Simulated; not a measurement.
Program: an electronic-structure code.

input.yaml

```yaml
crystal:
  lattice:
    - [0.0, 3.899, 3.899]
    - [3.899, 0.0, 3.899]
    - [3.899, 3.899, 0.0]
  atoms:
    - { symbol: Mg, position: [0.0206106, 0.05110373, -0.0177044] }
    - { symbol: O, position: [0.28560536, 0.2919605, 0.20673059] }
    - { symbol: Mg, position: [0.05223851, 0.04108054, 0.48401485] }
    - { symbol: O, position: [0.25947422, 0.3070986, 0.71174847] }
    - { symbol: Mg, position: [0.03925468, 0.57697521, -0.06627046] }
    - { symbol: O, position: [0.26902881, 0.80405332, 0.20888832] }
    - { symbol: Mg, position: [0.02915852, 0.5607154, 0.4553606] }
    - { symbol: O, position: [0.28214311, 0.82230283, 0.69480911] }
    - { symbol: Mg, position: [0.52854492, 0.04443077, -0.04431423] }
    - { symbol: O, position: [0.78182737, 0.1600794, 0.34290199] }
    - { symbol: Mg, position: [0.51887904, 0.01861025, 0.46076476] }
    - { symbol: O, position: [0.76892128, 0.32570258, 0.6839895] }
    - { symbol: Mg, position: [0.50621062, 0.562341, -0.07153823] }
    - { symbol: O, position: [0.80432305, 0.79270133, 0.19426225] }
    - { symbol: Mg, position: [0.5251591, 0.5372093, 0.42677376] }
    - { symbol: O, position: [0.75425372, 0.80346721, 0.73555664] }
    - { symbol: O, position: [0.78241012, 0.4111082, 1.09471203], spin: 1.0 }
magnetization:
  spin_polarized: true
basis:
  ecutwfc: 420.0
kpoints:
  mp_grid: { grid: [2, 2, 2] }
hamiltonian:
  xc: lda
  pseudopotentials: { kind: paw, paw: { folder: soft_1 } }
scf:
  occupations: { method: fermi_dirac, width: 0.05 }
  lower_state_search: "off"
  max_iter: 70
md:
  timestep: 1
  n_steps: 25
  ensemble: nvt_langevin
  temperature: 840.0
  initial_velocities: maxwell_boltzmann
  seed: 662351
  temperature_schedule: [{ n_steps: 500, end_temperature: 100.0 }]
```

Launched with:

```bash
$ dft run input.yaml --threads 1 --pin off --max-ram 3072MiB --backend cpu --events-out ev --progress --plain --runs-dir out
```

**Question.** What does the program answer?

**Answer.** The input was rejected before any iteration.

```
Error: invalid value for `md.temperature_schedule`: takes 500 steps (the sum of its n_steps), more than the run's md.n_steps: 25 — raise that, or shorten the schedule
```

The LDA dynamics run behind this (17 atoms in its input) lasted 0.09 s of wall time on one thread of Arm Neoverse V1, with a peak memory of 0.063 GiB. The host was shared with other jobs. The program was a development build.
